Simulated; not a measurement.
# ScPt: a two-dimensional strain map

This session takes ScPt and sets out to strain the cell in the xy plane and along z independently.

Program: an electronic-structure code. Level of theory: DFT PBEsol, scalar-relativistic, plane waves, PAW. These are calculated values, not measurements.

### 1 The starting structure

The structure is cubic, space group Pm-3m (No. 221). Conventional cell: a = 3.270 Å, b = 3.270 Å, c = 3.270 Å, α = 90.00°, β = 90.00°, γ = 90.00°. Sc (site symmetry m-3m) has 8 Pt at 2.83 Å in its first shell of neighbours. Pt (site symmetry m-3m) is surrounded by 8 Sc at 2.83 Å.

Structure file:

```cif
data_structure
_symmetry_space_group_name_H-M 'P 1'
_symmetry_Int_Tables_number 1
_cell_length_a 3.2700
_cell_length_b 3.2700
_cell_length_c 3.2700
_cell_angle_alpha 90.000
_cell_angle_beta 90.000
_cell_angle_gamma 90.000
_cell_volume 34.97
loop_
_atom_site_label
_atom_site_type_symbol
_atom_site_fract_x
_atom_site_fract_y
_atom_site_fract_z
_atom_site_occupancy
Sc1 Sc 0.50000 0.50000 0.50000 1
Pt1 Pt 0.00000 0.00000 0.00000 1
```

The cell is taken as given, not relaxed at this level.

### 2 Zero of energy

The reference gives a free energy of -14497.6101 eV, pressure -1.38 GPa, largest force 0.000 eV/Å and gap on the mesh none (metal). It was computed beforehand with the settings of the runs below.

### 3 The scan: a two-dimensional strain map

The cell is strained by p along both x and y and by q along z, with fractional coordinates fixed.

### 4 Point p = -0.050, q = -0.050

input.yaml reads:

```yaml
crystal:
  lattice:
    - [3.1065, 0.0, 0.0]
    - [0.0, 3.1065, 0.0]
    - [0.0, 0.0, 3.1065]
  atoms:
    - { symbol: Sc, position: [0.5, 0.5, 0.5] }
    - { symbol: Pt, position: [0.0, 0.0, 0.0] }
basis:
  ecutwfc: 420
kpoints:
  mp_grid: { grid: [14, 14, 14] }
hamiltonian:
  xc: pbesol
scf:
  occupations: { method: gaussian, width: 0.15 }
output:
  forces: true
  stress: true
  eigenvalues: true
```

Launch:

```sh
> dft run input.yaml --threads 1 --pin off --max-ram 2560MiB --backend cpu --events-out ev --progress --plain --runs-dir out
```

Standard output, cut to the lines that bear on the results:

```text
Warning: RAYON_NUM_THREADS=1 ignored (pool sized by the plan → 1); use --threads N
[...]
Pseudopotentials: kind: paw
Pseudopotential: Sc, paw, valence charge 11, recommended cutoff 420 eV (normal), Sc.paw
Pseudopotential: Pt, paw, valence charge 18, recommended cutoff 420 eV (normal), Pt.paw
Functional definition: PBEsol
[...]
Crystal: 2 atoms, lattice volume = 29.979 Å³
Basis set: ecut = 420 eV, 587 PW (Γ), exchange–correlation on 48×48×48 points (8 copies of the dense FFT grid, shifted against one another)
Bands: 19, of which v1, the nominal top of the filled ones, is band 15 counted from 1 (14 counted from 0)
Symmetry: 48 space group operations
Space group: Pm-3m (ITA 221), of the structure as read, at distance tolerance 3.1e-5 Å
[...]
SCF converged after 6 iterations
Free energy (F): -14497.227317 eV
[...]
E sigma→0 (E₀):  -14497.220684 eV
Entropy (-TS):   -0.013266 eV (-6.633 meV/atom)
Fermi energy:    20.501608 eV
[...]
--- Forces (eV/Å), atoms counted from 1 ---
  atom   1  Sc     0.00000000    -0.00000000    -0.00000000
  atom   2  Pt    -0.00000000    -0.00000000    -0.00000000
[...]
--- Stress (GPa, compression-positive) ---
       29.966126       0.000000       0.000000
        0.000000      29.966126       0.000000
        0.000000       0.000000      29.966126
  P = ⅓ Tr σ = 29.9661 GPa (299.661 kbar)
--- Band table (eV; the first three rows and the last of 120) ---
  k-point 0: bands = ["-78.6248", "-32.8126", "-32.8126", "-32.8126", "-28.6768", "-7.2887", "-7.2887", "-7.2887", "11.5103", "14.0971", "14.0971", "17.1836", "17.1836", "17.1836", "22.1949", "22.1949", "24.6959", "24.6959", "24.6959"]
[...]
```

Wall time 3.1 s (1 thread of Arm Neoverse V2, shared host); peak memory 0.35 GiB.

### 5 Point p = -0.050, q = 0.000

input.yaml: that of step 4 with these lines changed.

```diff
@@ -4,3 +4,3 @@
     - [0.0, 3.1065, 0.0]
-    - [0.0, 0.0, 3.1065]
+    - [0.0, 0.0, 3.27]
   atoms:
@@ -20 +20,5 @@
   eigenvalues: true
+  write_density: true
+  write_potential: true
+  elf: true
+  volumetric_format: npy
```

Launch:

```sh
> dft run input.yaml --threads 1 --pin off --max-ram 2560MiB --backend cpu --events-out ev --progress --plain --runs-dir out
```

Standard output, cut to the lines that bear on the results:

```text
[...]
SCF converged after 6 iterations
Free energy (F): -14497.442906 eV
[...]
E sigma→0 (E₀):  -14497.434341 eV
Entropy (-TS):   -0.017130 eV (-8.565 meV/atom)
Fermi energy:    19.310099 eV
[...]
--- Forces (eV/Å), atoms counted from 1 ---
  atom   1  Sc     0.00000000     0.00000000     0.00000000
  atom   2  Pt     0.00000000     0.00000000     0.00000000
[...]
--- Stress (GPa, compression-positive) ---
       18.405605       0.000000       0.000000
        0.000000      18.405605       0.000000
        0.000000       0.000000      14.789079
  P = ⅓ Tr σ = 17.2001 GPa (172.001 kbar)
--- Band table (eV; the first three rows and the last of 288) ---
  k-point 0: bands = ["-79.6896", "-33.8822", "-33.8587", "-33.8587", "-30.0105", "-8.6630", "-8.6045", "-8.6045", "10.5820", "13.2831", "13.3097", "16.0461", "16.0461", "16.3669", "20.6608", "21.1289", "23.2456", "23.2667", "23.2667"]
[...]
```

It took 9.5 s on 1 thread of Arm Neoverse V2, shared host; peak memory 0.42 GiB.

Density in a lattice plane of the grid's cell (edges 3.11 and 3.27 Å, at 0.000 of the third edge), which holds Pt.

Values in e/Å³, 12 rows by 12 columns:
```
10.35  8.81  5.31  1.91  0.67  0.34  0.27  0.34  0.67  1.91  5.31  8.81
 6.10  5.01  2.83  1.07  0.49  0.29  0.24  0.29  0.49  1.07  2.83  5.01
 2.14  1.74  1.04  0.55  0.33  0.23  0.20  0.23  0.33  0.55  1.04  1.74
 0.64  0.57  0.44  0.32  0.23  0.18  0.17  0.18  0.23  0.32  0.44  0.57
 0.30  0.28  0.25  0.21  0.18  0.15  0.14  0.15  0.18  0.21  0.25  0.28
 0.24  0.23  0.22  0.19  0.16  0.14  0.13  0.14  0.16  0.19  0.22  0.23
 0.30  0.28  0.25  0.21  0.18  0.15  0.14  0.15  0.18  0.21  0.25  0.28
 0.64  0.57  0.44  0.32  0.23  0.18  0.17  0.18  0.23  0.32  0.44  0.57
 2.14  1.74  1.04  0.55  0.33  0.23  0.20  0.23  0.33  0.55  1.04  1.74
 6.10  5.01  2.83  1.07  0.49  0.29  0.24  0.29  0.49  1.07  2.83  5.01
10.35  8.81  5.31  1.91  0.67  0.34  0.27  0.34  0.67  1.91  5.31  8.81
12.14 10.52  6.57  2.42  0.77  0.36  0.28  0.36  0.77  2.42  6.57 10.52
```
Columns run along the first of these edges and rows up along the second, over one cell in 12 and 12 even steps from the bottom left corner. Atoms in the plane (fractional): Pt at (0.00, 0.00).

ELF in the same plane.

Ten even steps from '0' (0.12) to '9' (0.69):
```
9999865333333333568999
9999764333333333467999
9988654333444333456889
7776544344444443445677
5554444444444444444455
3333344444333444443333
3333444433222334444333
3333444322111223444333
3333443321000123344333
3333433210000012334333
3333443321000123344333
3333444322111223444333
3333444433222334444333
3333344444333444443333
5554444444444444444455
7776544344444443445677
9988654333444333456889
9999764333333333467999
9999865333333333568999
9999875333333333578999
```
Columns run along the first of these edges and rows up along the second, over one cell in 22 and 20 even steps from the bottom left corner. Atoms in the plane (fractional): Pt at (0.00, 0.00).

Both are smooth fields of the valence electrons: close to the nuclei they are not physical.

### 6 p = -0.050, q = 0.050

input.yaml: that of step 5 with these lines changed.

```diff
@@ -4,3 +4,3 @@
     - [0.0, 3.1065, 0.0]
-    - [0.0, 0.0, 3.27]
+    - [0.0, 0.0, 3.4335]
   atoms:
@@ -20,5 +20 @@
   eigenvalues: true
-  write_density: true
-  write_potential: true
-  elf: true
-  volumetric_format: npy
```

Launch:

```sh
> dft run input.yaml --threads 1 --pin off --max-ram 2560MiB --backend cpu --events-out ev --progress --plain --runs-dir out
```

Standard output, cut to the lines that bear on the results:

```text
Warning: RAYON_NUM_THREADS=1 ignored (pool sized by the plan → 1); use --threads N
[...]
Pseudopotentials: kind: paw
Pseudopotential: Sc, paw, valence charge 11, recommended cutoff 420 eV (normal), Sc.paw
Pseudopotential: Pt, paw, valence charge 18, recommended cutoff 420 eV (normal), Pt.paw
Functional definition: PBEsol
[...]
Crystal: 2 atoms, lattice volume = 33.134 Å³
[...]
--- Stress (GPa, compression-positive) ---
        8.533199       0.000000       0.000000
        0.000000       8.533199       0.000000
        0.000000       0.000000       3.993831
  P = ⅓ Tr σ = 7.0201 GPa (70.201 kbar)
--- Band table (eV; the first three rows and the last of 288) ---
  k-point 0: bands = ["-80.6641", "-34.8452", "-34.8217", "-34.8217", "-31.2329", "-9.9018", "-9.8106", "-9.8106", "9.7489", "12.5373", "12.5756", "15.0567", "15.0567", "15.5962", "19.2752", "20.0619", "21.9468", "21.9718", "21.9718"]
[...]
```

It took 7 s on 1 thread of Arm Neoverse V2, shared host; peak memory 0.42 GiB.

### 7 Point p = 0.000, q = -0.050

input.yaml: that of step 6 with these lines changed.

```diff
@@ -2,5 +2,5 @@
   lattice:
-    - [3.1065, 0.0, 0.0]
-    - [0.0, 3.1065, 0.0]
-    - [0.0, 0.0, 3.4335]
+    - [3.27, 0.0, 0.0]
+    - [0.0, 3.27, 0.0]
+    - [0.0, 0.0, 3.1065]
   atoms:
```

Launch:

```sh
> dft run input.yaml --threads 1 --pin off --max-ram 2560MiB --backend cpu --events-out ev --progress --plain --runs-dir out
```

Standard output, cut to the lines that bear on the results:

```text
[...]
SCF converged after 6 iterations
Free energy (F): -14497.570673 eV
[...]
E sigma→0 (E₀):  -14497.563360 eV
Entropy (-TS):   -0.014626 eV (-7.313 meV/atom)
Fermi energy:    18.165005 eV
[...]
--- Forces (eV/Å), atoms counted from 1 ---
  atom   1  Sc     0.00000000    -0.00000000     0.00000000
  atom   2  Pt    -0.00000000     0.00000000     0.00000000
[...]
--- Stress (GPa, compression-positive) ---
        6.032682       0.000000       0.000000
        0.000000       6.032682       0.000000
        0.000000       0.000000       8.116084
  P = ⅓ Tr σ = 6.7271 GPa (67.271 kbar)
--- Band table (eV; the first three rows and the last of 288) ---
  k-point 0: bands = ["-80.6981", "-34.8684", "-34.8684", "-34.8652", "-31.2920", "-9.9255", "-9.9255", "-9.8729", "9.7175", "12.5282", "12.5300", "14.9457", "15.2635", "15.2635", "19.4354", "19.9154", "21.8759", "21.8759", "21.8922"]
[...]
```

Wall time 6.9 s (1 thread of Arm Neoverse V2, shared host); peak memory 0.42 GiB.

### 8 Point p = 0.000, q = 0.050

input.yaml: that of step 7 with these lines changed.

```diff
@@ -4,3 +4,3 @@
     - [0.0, 3.27, 0.0]
-    - [0.0, 0.0, 3.1065]
+    - [0.0, 0.0, 3.4335]
   atoms:
```

Launch:

```sh
> dft run input.yaml --threads 1 --pin off --max-ram 2560MiB --backend cpu --events-out ev --progress --plain --runs-dir out
```

Standard output, cut to the lines that bear on the results:

```text
[...]
SCF converged after 6 iterations
Free energy (F): -14497.544529 eV
[...]
E sigma→0 (E₀):  -14497.536740 eV
Entropy (-TS):   -0.015578 eV (-7.789 meV/atom)
Fermi energy:    16.016873 eV
[...]
--- Forces (eV/Å), atoms counted from 1 ---
  atom   1  Sc     0.00000000    -0.00000000    -0.00000000
  atom   2  Pt    -0.00000000     0.00000000     0.00000000
[...]
--- Stress (GPa, compression-positive) ---
       -6.623715      -0.000000       0.000000
       -0.000000      -6.623715      -0.000000
        0.000000      -0.000000      -9.907786
  P = ⅓ Tr σ = -7.7184 GPa (-77.184 kbar)
--- Band table (eV; the first three rows and the last of 288) ---
  k-point 0: bands = ["-82.4856", "-36.6557", "-36.6412", "-36.6412", "-33.6780", "-12.3109", "-12.2834", "-12.2834", "8.1900", "11.1300", "11.1514", "13.2885", "13.2885", "13.5323", "17.2571", "17.6117", "19.3375", "19.3502", "19.3502"]
[...]
```

It took 7.6 s on 1 thread of Arm Neoverse V2, shared host; peak memory 0.44 GiB.

### 9 Point p = 0.050, q = -0.050

input.yaml: that of step 8 with these lines changed.

```diff
@@ -2,5 +2,5 @@
   lattice:
-    - [3.27, 0.0, 0.0]
-    - [0.0, 3.27, 0.0]
-    - [0.0, 0.0, 3.4335]
+    - [3.4335, 0.0, 0.0]
+    - [0.0, 3.4335, 0.0]
+    - [0.0, 0.0, 3.1065]
   atoms:
```

Launch:

```sh
> dft run input.yaml --threads 1 --pin off --max-ram 2560MiB --backend cpu --events-out ev --progress --plain --runs-dir out
```

Standard output, cut to the lines that bear on the results:

```text
[...]
SCF converged after 6 iterations
Free energy (F): -14497.524656 eV
[...]
E sigma→0 (E₀):  -14497.518437 eV
Entropy (-TS):   -0.012438 eV (-6.219 meV/atom)
Fermi energy:    16.063151 eV
[...]
--- Forces (eV/Å), atoms counted from 1 ---
  atom   1  Sc     0.00000000     0.00000000     0.00000000
  atom   2  Pt    -0.00000000     0.00000000     0.00000000
[...]
--- Stress (GPa, compression-positive) ---
       -9.339169       0.000000       0.000000
        0.000000      -9.339169       0.000000
        0.000000       0.000000      -4.598367
  P = ⅓ Tr σ = -7.7589 GPa (-77.589 kbar)
--- Band table (eV; the first three rows and the last of 288) ---
  k-point 0: bands = ["-82.4798", "-36.6360", "-36.6360", "-36.6338", "-33.6083", "-12.2376", "-12.2376", "-12.1736", "8.2165", "11.1303", "11.1586", "13.0540", "13.6133", "13.6133", "17.0186", "17.8572", "19.4309", "19.4309", "19.4464"]
[...]
```

It took 7.2 s on 1 thread of Arm Neoverse V2, shared host; peak memory 0.43 GiB.

### 10 Point p = 0.050, q = 0.000

input.yaml: that of step 9 with these lines changed.

```diff
@@ -4,3 +4,3 @@
     - [0.0, 3.4335, 0.0]
-    - [0.0, 0.0, 3.1065]
+    - [0.0, 0.0, 3.27]
   atoms:
```

Launch:

```sh
> dft run input.yaml --threads 1 --pin off --max-ram 2560MiB --backend cpu --events-out ev --progress --plain --runs-dir out
```

Standard output, cut to the lines that bear on the results:

```text
[...]
SCF converged after 6 iterations
Free energy (F): -14497.425997 eV
[...]
E sigma→0 (E₀):  -14497.418095 eV
Entropy (-TS):   -0.015802 eV (-7.901 meV/atom)
Fermi energy:    15.071560 eV
[...]
--- Forces (eV/Å), atoms counted from 1 ---
  atom   1  Sc    -0.00000000    -0.00000000    -0.00000000
  atom   2  Pt     0.00000000     0.00000000     0.00000000
[...]
--- Stress (GPa, compression-positive) ---
      -13.767940      -0.000000      -0.000000
       -0.000000     -13.767940      -0.000000
       -0.000000      -0.000000     -10.904862
  P = ⅓ Tr σ = -12.8136 GPa (-128.136 kbar)
--- Band table (eV; the first three rows and the last of 288) ---
  k-point 0: bands = ["-83.3106", "-37.4696", "-37.4696", "-37.4627", "-34.7593", "-13.3802", "-13.3802", "-13.3553", "7.5105", "10.4940", "10.4956", "12.3854", "12.6308", "12.6308", "16.2337", "16.5990", "18.1982", "18.1982", "18.2070"]
[...]
```

Wall time 7.8 s (1 thread of Arm Neoverse V2, shared host); peak memory 0.44 GiB.

### 11 Point p = 0.050, q = 0.050

input.yaml: that of step 10 with these lines changed.

```diff
@@ -4,3 +4,3 @@
     - [0.0, 3.4335, 0.0]
-    - [0.0, 0.0, 3.27]
+    - [0.0, 0.0, 3.4335]
   atoms:
```

Launch:

```sh
> dft run input.yaml --threads 1 --pin off --max-ram 2560MiB --backend cpu --events-out ev --progress --plain --runs-dir out
```

Standard output, cut to the lines that bear on the results:

```text
[...]
SCF converged after 6 iterations
Free energy (F): -14497.260450 eV
[...]
E sigma→0 (E₀):  -14497.253426 eV
Entropy (-TS):   -0.014048 eV (-7.024 meV/atom)
Fermi energy:    14.158033 eV
[...]
--- Forces (eV/Å), atoms counted from 1 ---
  atom   1  Sc     0.00000000     0.00000000     0.00000000
  atom   2  Pt    -0.00000000     0.00000000    -0.00000000
[...]
--- Stress (GPa, compression-positive) ---
      -16.710499       0.000000       0.000000
        0.000000     -16.710499       0.000000
        0.000000       0.000000     -16.710499
  P = ⅓ Tr σ = -16.7105 GPa (-167.105 kbar)
--- Band table (eV; the first three rows and the last of 120) ---
  k-point 0: bands = ["-84.0826", "-38.2381", "-38.2381", "-38.2381", "-35.7999", "-14.4115", "-14.4115", "-14.4115", "6.8735", "9.8841", "9.8841", "11.7636", "11.7636", "11.7636", "15.4568", "15.4568", "17.0994", "17.0994", "17.0994"]
[...]
```

It took 3.5 s on 1 thread of Arm Neoverse V2, shared host; peak memory 0.36 GiB.

[end of part 1 of 3]
